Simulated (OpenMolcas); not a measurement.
**r2SCAN50/def2-TZVP run of C2H5Br (bromoethane)**

What is the vertical electron affinity of C2H5Br (bromoethane) at r2SCAN50/def2-TZVP? 

The calculation is run with OpenMolcas 26.06.

**The experiment to reproduce.**

From NIST CCCBDB, for the gas: dipole moment 2.03 D.

How close the calculation comes is told below.

## 1. The structure to begin with

The species is C2H5Br (8 atoms), meant as a singlet with charge 0. As SMILES, `CCBr`. Geometry: relaxed at PBE0-D4/def2-TZVP.

Bond lengths: C1–C2 1.506 Å, C2–Br3 1.950 Å, C1–H4 1.095 Å, C1–H5 1.091 Å, C1–H6 1.091 Å, C2–H7 1.088 Å, C2–H8 1.088 Å. Some angles: C1–C2–Br3 111.6°, C1–C2–H7 112.5°, C1–C2–H8 112.5°, Br3–C2–H7 105.3°, Br3–C2–H8 105.3°, C2–C1–H4 109.4°, C2–C1–H5 111.3°, C2–C1–H6 111.3°, H7–C2–H8 109.2°, H4–C1–H5 108.3°.

## 2. Energy and gradient at r2SCAN50/def2-TZVP

The input, job.input:

```
>>> EXPORT MOLCAS_PRINT=2

&GATEWAY
  BASLIB=$CurrDir
  COORD
  8
  angstrom
  C       -0.429100       0.590100      -0.328800
  C        0.243000      -0.639200       0.222500
  Br       1.994500      -0.223400       0.972400
  H       -1.406200       0.316400      -0.739300
  H        0.162900       1.040400      -1.126700
  H       -0.582800       1.339300       0.449000
  H        0.428800      -1.390300      -0.542500
  H       -0.318900      -1.090600       1.037600
  BASIS=def2-TZVP
  GROUP=NoSym

&SEWARD
  GRIDINPUT
  Grid=SG1Grid
  End of Grid

&SCF
  KSDFT=HYB_MGGA_XC_R2SCAN50
  PRORBITALS=1 1

&ALASKA
```

The basis set def2-TZVP is read from a file made from the Basis Set Exchange's data (not shown).

Command:

```console
export MOLCAS_MEM=1860
pymolcas job.input > job.log
```

What it wrote, shortened:

```text
--- Start Module: gateway ---
[...]
--- Stop Module: gateway /rc=_RC_ALL_IS_WELL_ ---
[...]
      Basis functions          140
[...]
--- Start Module: scf ---
[...]
       Convergence after  11 Iterations
[...]
::    Total KS-DFT energy                           -2653.3337766056
[...]
      Total spin, S                                     0.0000000000
[...]
      Total electronic charge=   52.000000
      Total            charge=   -0.000000
[...]
      Dipole Moment (debye):
      Origin of the operator (angstrom)=    1.4213   -0.1668    0.6904
                   X= -2.0740E+00               Y= -2.8502E-01               Z= -9.2739E-01           Total=  2.2897E+00
      Quadrupole Moment (debye*angstrom):
[...]
--- Stop Module: scf /rc=_RC_ALL_IS_WELL_ ---
[...]
--- Start Module: alaska ---
[...]
 *              Molecular gradients               *
 **************************************************
  Irreducible representation: a
 ------------------------------------------------------------------------------------------
                              X                       Y                       Z
 ------------------------------------------------------------------------------------------
  C1                6.54150516275820E-04   -1.38833708924091E-03    5.57760551185282E-04
  C2               -1.02387738470178E-03    1.91298518604821E-03   -8.27503812195651E-04
  BR3               6.49306866171884E-03    1.05393449030355E-03    2.87042098354462E-03
  H4               -5.49809171402327E-03   -1.07927121099349E-03   -2.39820172795868E-03
  H5                2.87278308094319E-03    2.80664552311993E-03   -4.57159865928869E-03
  H6               -1.18118501133413E-03    4.43196808681545E-03    4.00486374503739E-03
  H7                1.09651674520528E-03   -4.77124106756666E-03   -4.58737666561504E-03
  H8               -3.41336489392896E-03   -2.96668391849497E-03    4.95163558542444E-03
[...]
--- Stop Module: alaska /rc=_RC_ALL_IS_WELL_ ---
[...]
```

Wall time 44 s (1 thread of Arm Neoverse V1, shared host); peak memory 1.1 GiB.

## 3. The doublet anion

The input, job.inp:

```
&GATEWAY
  BasLib=$CurrDir
  Coord
  8
  angstrom
  C       -0.429100       0.590100      -0.328800
  C        0.243000      -0.639200       0.222500
  Br       1.994500      -0.223400       0.972400
  H       -1.406200       0.316400      -0.739300
  H        0.162900       1.040400      -1.126700
  H       -0.582800       1.339300       0.449000
  H        0.428800      -1.390300      -0.542500
  H       -0.318900      -1.090600       1.037600
  Basis=def2-TZVP
  Group=NoSym

&SEWARD
  GridInput
  Grid=SG1Grid
  End of Grid

&SCF
  UHF
  Charge=-1
  Spin=2
  KSDFT=HYB_MGGA_XC_R2SCAN50
  PrOrbitals=1 1

&ALASKA
```

The basis set def2-TZVP is read from a file made from the Basis Set Exchange's data (not shown).

Command:

```console
export MOLCAS_MEM=1860
pymolcas job.inp > job.log
```

What it wrote, shortened:

```text
--- Start Module: gateway ---
[...]
--- Stop Module: gateway /rc=_RC_ALL_IS_WELL_ ---
[...]
      Basis functions          140
[...]
--- Start Module: scf ---
[...]
       Convergence after  19 Iterations
[...]
::    Total KS-DFT energy                           -2653.2587954005
[...]
      Total spin, S                                     0.5033023975
[...]
      Total electronic charge=   53.000000
      Total            charge=   -1.000000
[...]
      Dipole Moment (debye):
      Origin of the operator (angstrom)=    1.4213   -0.1668    0.6904
                   X= -2.4262E-01               Y=  4.2359E-01               Z= -1.9520E-01           Total=  5.2573E-01
      Center of Charge (angstrom)
[...]
--- Stop Module: scf /rc=_RC_ALL_IS_WELL_ ---
[...]
--- Start Module: alaska ---
[...]
 *              Molecular gradients               *
 **************************************************
  Irreducible representation: a
 ------------------------------------------------------------------------------------------
                              X                       Y                       Z
 ------------------------------------------------------------------------------------------
  C1                8.17565516531005E-03    1.23951292317659E-02    1.50282265324719E-03
  C2                8.76150340176469E-02    1.87213853391219E-02    3.79236580407696E-02
  BR3              -1.14631360601532E-01   -3.12526739996840E-02   -4.83143736674041E-02
  H4                1.32193795143949E-02   -3.38687467151194E-03    6.89774279667010E-03
  H5               -1.11436873266025E-02   -7.70448824175984E-03    1.26511281465209E-02
  H6                1.22611579628384E-03   -1.26616815103837E-02   -1.34752404286727E-02
  H7                8.40391385994760E-04    1.47231680066633E-02    1.60450585655303E-02
  H8                1.46984720484715E-02    9.16603584579789E-03   -1.32307961066864E-02
[...]
--- Stop Module: alaska /rc=_RC_ALL_IS_WELL_ ---
[...]
```

Run time: 68 s. Hardware: 1 thread of Arm Neoverse V1, shared host; peak memory 1.1 GiB.

## 4. Outcome

Level: r2SCAN50/def2-TZVP.

| quantity | value |
| --- | --- |
| singlet C2H5Br: total energy | -2653.33378 Eh |
| singlet C2H5Br: dipole moment | 2.29 D |
| singlet C2H5Br: HOMO energy | -9.22 eV |
| singlet C2H5Br: LUMO energy | 1.21 eV |
| singlet C2H5Br: HOMO–LUMO gap | 10.43 eV |
| singlet C2H5Br: largest force on an atom | 0.369 eV/Å |
| doublet anion: total energy | -2653.25880 Eh |
| doublet anion: HOMO energy (highest over α and β) | 2.95 eV |
| doublet anion: LUMO energy (lowest over α and β) | 6.47 eV |
| doublet anion: ⟨S²⟩ | 0.757 |
| vertical electron affinity (to the doublet anion) | -2.040 eV |

**Reading.** This program's gradients are faulty for this kind of reference, so any forces in the log (doublet anion) can't be trusted; the energy can. The anion lies 2.04 eV (47 kcal/mol) above the neutral: the electron isn't bound at this level, and such a value depends on the basis. Without diffuse functions anions come out too high. The largest force (singlet C2H5Br) is 0.37 eV/Å: the shape isn't a stationary point for this species at this level. Mulliken charges (singlet C2H5Br) run from -0.37 on C1 to +0.14 on H7; they depend strongly on the basis. At r2SCAN50/def2-TZVP: The measured dipole moment is 2.03 D (NIST CCCBDB); the computed value is 0.26 D (13 %) too high. Mulliken charges (doublet anion) run from -0.69 on Br3 to +0.03 on H4.
